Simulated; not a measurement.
# NaErBr4: from a guess to a relaxed structure, part 2 of 2

Aim: relax a trial structure of NaErBr4 and see where it ends.

DFT PBE, scalar-relativistic, plane waves, PAW; 4f electrons in the core of a trivalent norm-conserving potential. Earlier steps stand in the parts before.

## 4. Full relaxation

The end of the coarse run is made exact in the group found at a tolerance of 0.06 Å and reduced to its primitive cell.

input.yaml

```yaml
crystal:
  lattice:
    - [5.1884323289, 0.0, 0.0]
    - [-2.5942161645, 4.4933142027, 0.0]
    - [0.0, 0.0, 7.6030018279]
  atoms:
    - { symbol: Na, position: [0.0, 0.0, 0.0] }
    - { symbol: Er, position: [0.0, 0.0, 0.5] }
    - { symbol: Br, position: [0.3333333333, 0.6666666667, 0.717223142] }
    - { symbol: Br, position: [0.3333333333, 0.6666666667, 0.282776858] }
    - { symbol: Br, position: [0.6666666667, 0.3333333333, 0.717223142] }
    - { symbol: Br, position: [0.6666666667, 0.3333333333, 0.282776858] }
basis:
  ecutwfc: 770
kpoints:
  mp_grid: { grid: [12, 12, 6] }
hamiltonian:
  xc: pbe
  pseudopotentials:
    kind: paw
    paw: { Er: "pseudopotentials/pbe/nc/lanthanide_3plus/Er.nc.paw" }
scf:
  occupations: { method: gaussian, width: 0.1 }
output:
  forces: true
  stress: true
  eigenvalues: true
  write_density: true
  write_potential: true
  elf: true
  volumetric_format: npy
relax:
  adjacent_minimum: "off"
  f_tol: 0.01
  max_steps: 80
  cell: { stress_tol: 0.05 }
```

The run is started by

```sh
dft run input.yaml --threads 1 --pin off --max-ram 2560MiB --backend cpu --events-out ev --progress --plain --runs-dir out
```

Log:

```text
Warning: RAYON_NUM_THREADS=1 ignored (pool sized by the plan → 1); use --threads N
Er: read from a norm-conserving record beside PAW files; such a site has no one-centre terms, and under a hybrid no exact exchange with its core (scaled_semilocal), whatever hamiltonian.pseudopotentials.frozen_core_exchange says
Engine: dft, x86_64-unknown-linux-gnu
Pseudopotentials: kind: paw
Pseudopotential: Na, paw, valence charge 9, recommended cutoff 420 eV (normal), Na.paw
Pseudopotential: Er, nc, valence charge 11, recommended cutoff 761.918815 eV (normal), <dir>
Pseudopotential: Br, paw, valence charge 7, recommended cutoff 420 eV (normal), Br.paw
Functional definition: PBE
  parameter kappa = 0.804
  parameter beta = 0.06672455060314922
  exchange = pbe_x(kappa = kappa, mu = beta*pi^2/3)
  correlation = pbe_c(beta = beta)
Crystal: 6 atoms, lattice volume = 177.251 Å³
Basis set: ecut = 770 eV, 8633 PW (Γ), exchange–correlation on 96×96×144 points (8 copies of the dense FFT grid, shifted against one another)
Bands: 30, of which v1, the nominal top of the filled ones, is band 24 counted from 1 (23 counted from 0)
Symmetry: 24 space group operations
Space group: P6/mmm (ITA 191), of the structure as read, at distance tolerance 5.6e-5 Å
k-points: 76 of 864
Non-local potential: Na, projectors of the file, l = 0: 3, l = 1: 2, l = 2: 1
Non-local potential: Er, projectors of the file, l = 0: 2, l = 1: 2, l = 2: 2, l = 3: 1
Non-local potential: Br, projectors of the file, l = 0: 2, l = 1: 2, l = 2: 2
PAW form: soft (Blöchl's): semilocal exchange-correlation on the pseudo side does not see the compensation charge
PAW one-centre angular grid: Na, 110 points (default); XC on 64 Gauss nodes
PAW one-centre angular grid: Br, 110 points (default); XC on 64 Gauss nodes
Initial density: superposition of atomic densities (chi_scale 0.1, normalization cell, long waves kept (reshape's long-wave potential 0.03 eV rms))
Initial wavefunctions: pseudopotential atomic-orbital guess
Functional: x = pbe(κ = 0.804, μ = 0.2195149727645171), c = pbe(β = 0.06672455060314922)
SCF iter   1: F=—  HF=-13853.441927 eV  |F-HF|=—  |Δ(HF+E_count)|=         —  Δρ=4.09e-2  dr2=4.17e0  ethr=3.10e-3  ⟨swp⟩=6.2  Hψ=9767  notcnv=0
preconditioner: auto → Kerker (q_TF=auto, 2.194 Å⁻¹)  [metal: Δε(μ)=0.016 eV  Ē_g=7.143 eV  σ=0.100 eV  W_gap=0.09  n_scr=34 (ndim 8)  ℏωp=15.8 eV  f_vac=0.000  D(μ)=4.40/eV (n_scr^D=22)]
SCF iter   2: F=—  HF=-13852.517902 eV  |F-HF|=—  |Δ(HF+E_count)|=   9.24e-1  Δρ=1.70e-2  dr2=6.50e-1  ethr=3.10e-3  ⟨swp⟩=3.0  Hψ=5411  notcnv=0  defer=75
SCF iter   3: F=—  HF=-13852.336616 eV  |F-HF|=—  |Δ(HF+E_count)|=   1.81e-1  Δρ=6.45e-3  dr2=1.50e-1  ethr=1.35e-3  ⟨swp⟩=3.1  Hψ=4315  notcnv=0  defer=75
SCF iter   4: F=—  HF=-13852.295134 eV  |F-HF|=—  |Δ(HF+E_count)|=   4.15e-2  Δρ=1.98e-3  dr2=2.61e-2  ethr=3.13e-4  ⟨swp⟩=2.5  Hψ=3817  notcnv=0  defer=78
SCF iter   5: F=—  HF=-13852.290722 eV  |F-HF|=—  |Δ(HF+E_count)|=   4.41e-3  Δρ=1.24e-3  dr2=5.55e-3  ethr=5.45e-5  ⟨swp⟩=2.0  Hψ=4093  notcnv=0  defer=82
SCF iter   6: F=—  HF=-13852.289479 eV  |F-HF|=—  |Δ(HF+E_count)|=   1.24e-3  Δρ=3.43e-4  dr2=3.65e-4  ethr=1.16e-5  ⟨swp⟩=2.0  Hψ=3813  notcnv=0  defer=82
SCF iter   7: F=—  HF=-13852.289889 eV  |F-HF|=—  |Δ(HF+E_count)|=   4.10e-4  Δρ=1.20e-4  dr2=6.63e-5  ethr=7.61e-7  ⟨swp⟩=2.0  Hψ=3631  notcnv=0  defer=82
SCF iter   8: F=—  HF=-13852.290059 eV  |F-HF|=—  |Δ(HF+E_count)|=   1.70e-4  Δρ=5.56e-5  dr2=1.85e-5  ethr=1.38e-7  ⟨swp⟩=2.3  Hψ=3089  notcnv=0  defer=77
SCF iter   9: F=—  HF=-13852.290063 eV  |F-HF|=—  |Δ(HF+E_count)|=   4.15e-6  Δρ=1.62e-5  dr2=1.05e-6  ethr=3.86e-8  ⟨swp⟩=2.0  Hψ=3121  notcnv=0  defer=78
SCF iter  10: F=-13852.290064 eV  HF=-13852.290064 eV  |F-HF|=1.22e-9  |Δ(HF+E_count)|=   6.67e-7  Δρ=4.61e-6  dr2=8.17e-8  ethr=2.08e-10  ⟨swp⟩=14.7  Hψ=19958  notcnv=0
SCF 1 converged in 10 iterations: F = -13852.290064 eV  dr2 = 8.17e-8
relax step   1: F+E_penalty+E_count = -13852.29006401 eV  Δ(F+E_penalty+E_count) = +0.000e0 eV  max|allowed force component| = 2.854e-2 eV/Å  Δτ_max = 0.0000 Å  P = +0.214 GPa  Ω = 177.251 Å³  (10 SCF iters, dr2 threshold 1.00e-7 eV, accepted)
Crystal: 6 atoms, lattice volume = 178.051 Å³
Basis set: ecut = 770 eV, 8681 PW (Γ), exchange–correlation on 96×96×144 points (8 copies of the dense FFT grid, shifted against one another)
Initial density: handed on by an earlier stage of this run
Initial wavefunctions: those handed on with the density
iter 1 solved again at ethr=2.43e-6 eV; its pass at ethr=3.10e-3 eV (dr2=1.17e-3 eV) is discarded
SCF iter   1: F=—  HF=-13852.291335 eV  |F-HF|=—  |Δ(HF+E_count)|=         —  Δρ=4.74e-4  dr2=9.27e-4  ethr=2.43e-6  ⟨swp⟩=3.0  Hψ=11904  notcnv=0
preconditioner: auto → LDOS  [metal: Δε(μ)=0.029 eV  Ē_g=7.782 eV  σ=0.100 eV  W_gap=0.16  n_scr=34 (ndim 8)  ℏωp=15.7 eV  f_vac=0.044  D(μ)=0.68/eV (n_scr^D=2)  β→1.0]
SCF iter   2: F=—  HF=-13852.291389 eV  |F-HF|=—  |Δ(HF+E_count)|=   5.39e-5  Δρ=4.76e-4  dr2=1.17e-3  ethr=1.93e-6  ⟨swp⟩=2.0  Hψ=3959  notcnv=0
SCF iter   3: F=—  HF=-13852.291099 eV  |F-HF|=—  |Δ(HF+E_count)|=   2.90e-4  Δρ=6.79e-5  dr2=2.44e-5  ethr=1.93e-6  ⟨swp⟩=2.2  Hψ=3193  notcnv=0
SCF iter   4: F=—  HF=-13852.291239 eV  |F-HF|=—  |Δ(HF+E_count)|=   1.40e-4  Δρ=3.02e-5  dr2=8.28e-6  ethr=5.07e-8  ⟨swp⟩=2.0  Hψ=3321  notcnv=0
SCF iter   5: F=-13852.291238 eV  HF=-13852.291238 eV  |F-HF|=1.75e-9  |Δ(HF+E_count)|=   1.77e-6  Δρ=8.84e-6  dr2=1.61e-7  ethr=5.06e-10  ⟨swp⟩=9.4  Hψ=18912  notcnv=0
SCF 2 converged in 5 iterations: F = -13852.291238 eV  dr2 = 1.61e-7
relax step   2: F+E_penalty+E_count = -13852.29123752 eV  Δ(F+E_penalty+E_count) = -1.174e-3 eV  max|allowed force component| = 1.422e-2 eV/Å  Δτ_max = 0.0121 Å  P = -0.101 GPa  Ω = 178.051 Å³  energy of the carried Pulay correction = -8.614e-6 eV  (5 SCF iters, dr2 threshold 2.43e-7 eV, accepted)
Crystal: 6 atoms, lattice volume = 177.750 Å³
iter 1 solved again at ethr=2.31e-7 eV; its pass at ethr=3.10e-3 eV (dr2=1.11e-4 eV) is discarded
SCF iter   1: F=—  HF=-13852.291312 eV  |F-HF|=—  |Δ(HF+E_count)|=         —  Δρ=1.42e-4  dr2=9.46e-5  ethr=2.31e-7  ⟨swp⟩=2.8  Hψ=10928  notcnv=0
preconditioner: auto → LDOS  [metal: Δε(μ)=0.010 eV  Ē_g=7.775 eV  σ=0.100 eV  W_gap=0.06  n_scr=34 (ndim 8)  ℏωp=15.8 eV  f_vac=0.043  D(μ)=0.73/eV (n_scr^D=2)  β→1.0]
SCF iter   2: F=—  HF=-13852.291319 eV  |F-HF|=—  |Δ(HF+E_count)|=   6.81e-6  Δρ=1.55e-4  dr2=1.18e-4  ethr=1.97e-7  ⟨swp⟩=2.0  Hψ=3958  notcnv=0
SCF iter   3: F=—  HF=-13852.291289 eV  |F-HF|=—  |Δ(HF+E_count)|=   3.03e-5  Δρ=2.13e-5  dr2=1.43e-6  ethr=1.97e-7  ⟨swp⟩=2.0  Hψ=3171  notcnv=0
SCF iter   4: F=—  HF=-13852.291428 eV  |F-HF|=—  |Δ(HF+E_count)|=   1.40e-4  Δρ=6.97e-6  dr2=4.07e-7  ethr=2.99e-9  ⟨swp⟩=2.0  Hψ=3890  notcnv=0
SCF iter   5: F=-13852.291428 eV  HF=-13852.291428 eV  |F-HF|=5.32e-9  |Δ(HF+E_count)|=   8.99e-8  Δρ=1.99e-6  dr2=1.44e-8  ethr=5.91e-11  ⟨swp⟩=8.6  Hψ=17310  notcnv=0
SCF 3 converged in 5 iterations: F = -13852.291428 eV  dr2 = 1.44e-8
relax step   3: F+E_penalty+E_count = -13852.29142825 eV  Δ(F+E_penalty+E_count) = -1.907e-4 eV  max|allowed force component| = 3.406e-3 eV/Å  Δτ_max = 0.0032 Å  P = -0.015 GPa  Ω = 177.750 Å³  energy of the carried Pulay correction = -5.382e-6 eV  (5 SCF iters, dr2 threshold 2.83e-8 eV, accepted)
Initial wavefunctions: pseudopotential atomic-orbital guess (no wavefunctions were taken with the density)
iter 1 solved again at ethr=1.80e-8 eV; its pass at ethr=3.10e-3 eV (dr2=8.63e-6 eV) is discarded
SCF iter   1: F=—  HF=-13852.291266 eV  |F-HF|=—  |Δ(HF+E_count)|=         —  Δρ=1.50e-5  dr2=1.86e-8  ethr=1.80e-8  ⟨swp⟩=4.5  Hψ=18827  notcnv=0
preconditioner: auto → LDOS  [metal: Δε(μ)=0.016 eV  Ē_g=7.781 eV  σ=0.100 eV  W_gap=0.09  n_scr=34 (ndim 8)  ℏωp=15.8 eV  f_vac=0.043  D(μ)=0.72/eV (n_scr^D=2)  β→1.0]
SCF iter   2: F=—  HF=-13852.291433 eV  |F-HF|=—  |Δ(HF+E_count)|=   1.67e-4  Δρ=1.66e-6  dr2=2.70e-8  ethr=3.87e-11  ⟨swp⟩=3.0  Hψ=4756  notcnv=0
SCF iter   3: F=—  HF=-13852.291433 eV  |F-HF|=—  |Δ(HF+E_count)|=   2.45e-9  Δρ=1.14e-6  dr2=1.34e-8  ethr=3.87e-11  ⟨swp⟩=2.0  Hψ=3202  notcnv=0
SCF iter   4: F=—  HF=-13852.291433 eV  |F-HF|=—  |Δ(HF+E_count)|=   2.42e-9  Δρ=4.26e-7  dr2=1.83e-9  ethr=2.79e-11  ⟨swp⟩=2.2  Hψ=2816  notcnv=0
SCF iter   5: F=—  HF=-13852.291433 eV  |F-HF|=—  |Δ(HF+E_count)|=  4.93e-10  Δρ=1.24e-7  dr2=1.02e-10  ethr=3.81e-12  ⟨swp⟩=2.0  Hψ=3192  notcnv=0
SCF iter   6: F=-13852.291433 eV  HF=-13852.291433 eV  |F-HF|=7.28e-12  |Δ(HF+E_count)|=  1.09e-10  Δρ=4.72e-8  dr2=6.18e-12  ethr=1.00e-12  ⟨swp⟩=6.4  Hψ=11184  notcnv=0
SCF 4 converged in 6 iterations: F = -13852.291433 eV  dr2 = 6.18e-12
relax step   4: F+E_penalty+E_count = -13852.29143344 eV  Δ(F+E_penalty+E_count) = -5.189e-6 eV  max|allowed force component| = 3.388e-3 eV/Å  Δτ_max = 0.0000 Å  P = -0.015 GPa  Ω = 177.750 Å³  stress off target by 2.38e-2 GPa  SCF on the basis re-selected at this cell (its energy is not comparable with the rows above)  (6 SCF iters)
basis re-selected at this cell: Δ(F+E_penalty+E_count) = -5.189e-6 eV, ΔP = +0.000 GPa vs the last step (what re-selecting the basis moved, of the pressure what is left beyond the Pulay correction that the steps carried, after the strain that the cell walked since its last selection, with what the two solves' SCF thresholds leave and, on support functions, any second-order correction that the steps lacked; it is no measure of the basis error at this ecutwfc). This SCF's stress stands 2.38e-2 GPa from its target on what of the cell is left free (relax.cell.stress_tol is 5.00e-2 GPa) and its largest allowed force component is 3.39e-3 eV/Å (relax.f_tol is 1.00e-2 eV/Å): within both
SCF converged after 6 iterations
Free energy (F): -13852.291433 eV
Harris-Foulkes:  -13852.291433 eV  (|F-HF|=7.28e-12)
Internal energy: -13852.287854 eV  (E = F + TS)
E sigma→0 (E₀):  -13852.289644 eV
Entropy (-TS):   -0.003579 eV (-0.597 meV/atom)
Fermi energy:    5.423780 eV
--- Per-component energies (eV) ---
  E_band       = -460.616859
  E_kinetic    = 951.515046
  E_local      = -2884.473425  (includes V_loc(G=0)·N_el)
  E_nonlocal   = 391.251143
  E_hartree    = 918.694045
  E_xc         = -1408.110745
  E_vxc        = -669.045191  (∫ρ·V_xc dr)
  E_paw        = -9250.600887  (= ΣΔE_a)
  E_vpaw       = -87.252547  (= ΣTr[D̂ρ^β])
  E_aug_tail   = 0.000002  (compensation charges beyond the density's cutoff)
  E_ewald      = -2570.563032
  E_smearing   = -0.003579  (= −TS)
  E_closure    = 0.000000  (closes the sum)
  Σ components = -13852.291433   (vs F -13852.291433, Δ=0.00e0)
--- Forces (eV/Å), atoms counted from 1 ---
  atom   1  Na    -0.00000000     0.00000000     0.00000000
  atom   2  Er     0.00000000     0.00000000     0.00000000
  atom   3  Br     0.00000000    -0.00000000     0.00338845
  atom   4  Br     0.00000000    -0.00000000    -0.00338845
  atom   5  Br    -0.00000000     0.00000000     0.00338845
  atom   6  Br    -0.00000000     0.00000000    -0.00338845
  max |Σ_I F_I| component: 1.11e-16 eV/Å
--- Stress (GPa, compression-positive) ---
       -0.023769      -0.000000       0.000000
       -0.000000      -0.023769       0.000000
        0.000000       0.000000       0.001398
  P = ⅓ Tr σ = -0.0154 GPa (-0.154 kbar)
--- Band table (eV; the first three rows and the last of 76) ---
  k-point 0: bands = ["-48.2330", "-48.0200", "-21.9315", "-21.7635", "-21.7635", "-19.9579", "-19.9080", "-19.9080", "-10.4040", "-10.0051", "-8.6098", "-8.3052", "0.2350", "0.6298", "0.6298", "1.3000", "1.3000", "2.6901", "3.0205", "3.2831", "3.2831", "3.3756", "3.3756", "4.5970", "5.1658", "7.0961", "7.1614", "7.1614", "7.9051", "7.9051"]
  k-point 1: bands = ["-48.2330", "-48.0200", "-21.9315", "-21.7635", "-21.7635", "-19.9580", "-19.9080", "-19.9080", "-10.3959", "-10.0149", "-8.6042", "-8.3117", "0.3181", "0.6410", "0.6410", "1.2839", "1.2839", "2.7470", "2.8058", "3.2638", "3.2638", "3.3963", "3.3963", "4.5065", "5.2598", "7.1834", "7.1834", "7.2004", "7.8966", "7.8966"]
  k-point 2: bands = ["-48.2330", "-48.0200", "-21.9314", "-21.7635", "-21.7635", "-19.9582", "-19.9080", "-19.9080", "-10.3784", "-10.0357", "-8.5923", "-8.3254", "0.5210", "0.6652", "0.6652", "1.2499", "1.2499", "2.3808", "2.8795", "3.2370", "3.2370", "3.4257", "3.4257", "4.3085", "5.4329", "7.2280", "7.2280", "7.3381", "7.8797", "7.8797"]
  k-point 75: bands = ["-48.2330", "-48.0200", "-21.9300", "-21.7672", "-21.7672", "-19.9581", "-19.9083", "-19.9083", "-9.5567", "-9.5567", "-9.2930", "-9.2930", "-0.3154", "0.3300", "1.7477", "1.7477", "2.3398", "2.3398", "2.4613", "2.4613", "3.0653", "3.0653", "5.1525", "5.3896", "6.0539", "7.0464", "7.3363", "7.3363", "7.5798", "7.5798"]
--- Relaxed structure (3 steps of the walk, 3 accepted, 1 SCFs on fresh bases) ---
  F+E_penalty+E_count = -13852.29143344 eV   max|allowed force component| = 3.388e-3 eV/Å   (the final SCF, on the basis selected at the relaxed cell)
  cell:  # Å, volume = 177.7504 Å³
    - [5.201978773737628, 2.8943004305242168e-11, 0.0]
    - [-2.6009893868938794, 4.5050457679897375, 0.0]
    - [0.0, 0.0, 7.584775595202529]
  atoms:
    - { symbol: Na, position: [-8.009076266498582e-35, -8.542659609645041e-35, 0.0] }
    - { symbol: Er, position: [-8.753783001558977e-35, -1.1578726787999289e-34, 0.5] }
    - { symbol: Br, position: [0.3333333333333333, 0.6666666666666665, 0.7183918639373291] }
    - { symbol: Br, position: [0.3333333333333333, 0.6666666666666665, 0.28160813606267104] }
    - { symbol: Br, position: [0.6666666666666666, 0.3333333333333332, 0.7183918639373291] }
    - { symbol: Br, position: [0.6666666666666666, 0.3333333333333332, 0.28160813606267104] }
```

Run time: 7.6 min. Hardware: 1 thread of Intel Xeon at 2.50GHz (Skylake/Cascade Lake), shared host; peak memory 1.1 GiB.

Step by step:

```csv
step,E - E(step 1) (eV/cell),largest force component (eV/Å),pressure (GPa),volume (Å³)
1,0.0000,0.0285,0.21,177.25
2,-0.0012,0.0142,-0.10,178.05
3,-0.0014,0.0034,-0.02,177.75
4,-0.0014,0.0034,-0.02,177.75
```

Step 1 is the start. Step 4 repeats the geometry before it on a plane-wave basis chosen anew for that cell, so its energy need not be comparable with the rows above.

|  | before | after | change |
| --- | --- | --- | --- |
| a (Å) | 5.188 | 5.202 | +0.3 % |
| b (Å) | 5.188 | 5.202 | +0.3 % |
| c (Å) | 7.603 | 7.585 | -0.2 % |
| volume (Å³/atom) | 29.54 | 29.63 | +0.3 % |
| shortest distance (Å) | 2.996 | 3.003 | +0.3 % |
| space group (0.01 Å) | P6/mmm | P6/mmm | same |

Forces and stress were held to the start's 24 operations: a distortion of lower symmetry was not tested.

Density in a lattice plane of the grid's cell (edges 5.20 and 7.58 Å, at 1.000 of the third edge), which holds Na and Er.

Ten even steps from '0' (0.01 e/Å³) to '9' (20.70 e/Å³):
```
4200000000000002
0000000000000000
0000000000000000
0000000000000000
0000000000000000
0000000000000000
0000000000000000
0000000000000000
1100000000000001
0110000000000011
1100000000000001
0000000000000000
0000000000000000
0000000000000000
0000000000000000
0000000000000000
0000000000000000
0000000000000000
4200000000000002
9500000000000005
```
Columns run along the first of these edges and rows up along the second, over one cell in 16 and 20 even steps from the bottom left corner. Atoms in the plane (fractional): Na at (1.00, 0.00), Er at (1.00, 0.50).

ELF in the same plane.

Ten even steps from '0' (0.00) to '9' (0.86):
```
5750000000000057
5410000000000014
0000000000000000
0000000111000000
0001111111111100
0001111111111100
3210111111111012
9961011000110169
6995000000000599
0596000000000695
6995000000000599
9961011000110169
3210111111111012
0001111111111100
0001111111111100
0000000111000000
0000000000000000
5410000000000014
5750000000000057
1561000000000165
```
Columns run along the first of these edges and rows up along the second, over one cell in 16 and 20 even steps from the bottom left corner. Atoms in the plane (fractional): Na at (1.00, 0.00), Er at (1.00, 0.50).

Both are smooth fields of the valence electrons: close to the nuclei they are not physical.

Maxima of ELF outside the ion cores: 0.90 beside Br, off the lines to its neighbours, 0.9 Å from Br.

## 5. Changed: ecutwfc 400 eV, mp_grid.grid [6, 6, 3]

input.yaml

```yaml
crystal:
  lattice:
    - [5.2019787737, 0.0, 0.0]
    - [-2.6009893869, 4.505045768, 0.0]
    - [0.0, 0.0, 7.5847755952]
  atoms:
    - { symbol: Na, position: [0.0, 0.0, 0.0] }
    - { symbol: Er, position: [0.0, 0.0, 0.5] }
    - { symbol: Br, position: [0.3333333333, 0.6666666667, 0.7183918639] }
    - { symbol: Br, position: [0.3333333333, 0.6666666667, 0.2816081361] }
    - { symbol: Br, position: [0.6666666667, 0.3333333333, 0.7183918639] }
    - { symbol: Br, position: [0.6666666667, 0.3333333333, 0.2816081361] }
basis:
  ecutwfc: "400 eV"
kpoints:
  mp_grid: { grid: [6, 6, 3] }
hamiltonian:
  xc: pbe
  pseudopotentials:
    kind: paw
    paw: { Er: "pseudopotentials/pbe/nc/lanthanide_3plus/Er.nc.paw" }
scf:
  occupations: { method: gaussian, width: 0.1 }
output:
  forces: true
  eigenvalues: true
  stress: true
```

The run is started by

```sh
dft run input.yaml --threads 1 --pin off --max-ram 2560MiB --backend cpu --events-out ev --progress --plain --runs-dir out
```

Log (excerpt; [...] marks lines left out):

```text
Warning: basis.ecutwfc = 400 eV is below the records' recommended 761.918815 eV, and the density's cutoff is lower with it unless basis.ecutrho_ratio is high enough to keep the records' density cutoff: compare with a run at a higher cutoff
Warning: RAYON_NUM_THREADS=1 ignored (pool sized by the plan → 1); use --threads N
Er: read from a norm-conserving record beside PAW files; such a site has no one-centre terms, and under a hybrid no exact exchange with its core (scaled_semilocal), whatever hamiltonian.pseudopotentials.frozen_core_exchange says
[...]
[... 1 set-up line as earlier in the session ...]
[...]
--- Forces (eV/Å), atoms counted from 1 ---
  atom   1  Na     0.00000000     0.00000000     0.00000000
  atom   2  Er     0.00000000     0.00000000     0.00000000
  atom   3  Br    -0.00000000    -0.00000000     0.00351812
  atom   4  Br    -0.00000000    -0.00000000    -0.00351812
  atom   5  Br     0.00000000     0.00000000     0.00351812
  atom   6  Br     0.00000000     0.00000000    -0.00351812
[...]
--- Stress (GPa, compression-positive) ---
       -0.043110       0.000000       0.000000
        0.000000      -0.043110       0.000000
        0.000000       0.000000      -0.013856
  P = ⅓ Tr σ = -0.0334 GPa (-0.334 kbar)
--- Band table (eV; the first three rows and the last of 14) ---
[...]
```

It took 7.9 s on 1 thread of Intel Xeon at 2.50GHz (Skylake/Cascade Lake), shared host; peak memory 0.38 GiB.

```csv
run,ending,energy change,pressure (GPa),gap (eV),force (eV/Å),cycles,time
step 4,converged,0,0.0,0.00,0.00,-,7.6 min
variant,converged,+133.4 meV/atom,0.0,0.00,0.00,10,7.9 s
```

Changing the cutoff and k-point mesh moves the energy by +133.4 meV/atom. More than one kind of setting changed, and this run alone doesn't tell their shares apart. The log warns that the cutoff is under what these potentials recommend, so the shift holds truncation error. The variant is not converged in its settings.

## 6. Outcome

This closing draws on all 2 parts. Changes of volume or cell count from the first structure of part 1.

```
                              quantity                                                                       value
symmetry at the end (tolerance 0.05 Å)                                                space group P6/mmm (No. 191)
                     conventional cell  a = 5.202 Å, b = 5.202 Å, c = 7.585 Å, α = 90.00°, β = 90.00°, γ = 120.00°
                                volume                                                               29.63 Å³/atom
              energy over the elements                                                               -0.79 eV/atom
                       gap on the mesh                                                                none (metal)
```

What this shows: The space group P6/mmm (No. 191) is kept, and the volume per atom grows by 11.6 % from the first guess. It lies below the elements, which doesn't yet make it stable: competing phases were not computed in this session. No finished test with a distortion of lower symmetry is shown, so the end may be a saddle point. The runs treat Er without spin-orbit coupling. The lanthanide's 4f electrons sit in the core of its potential, so it is trivalent by construction and shows no f bands or moments.

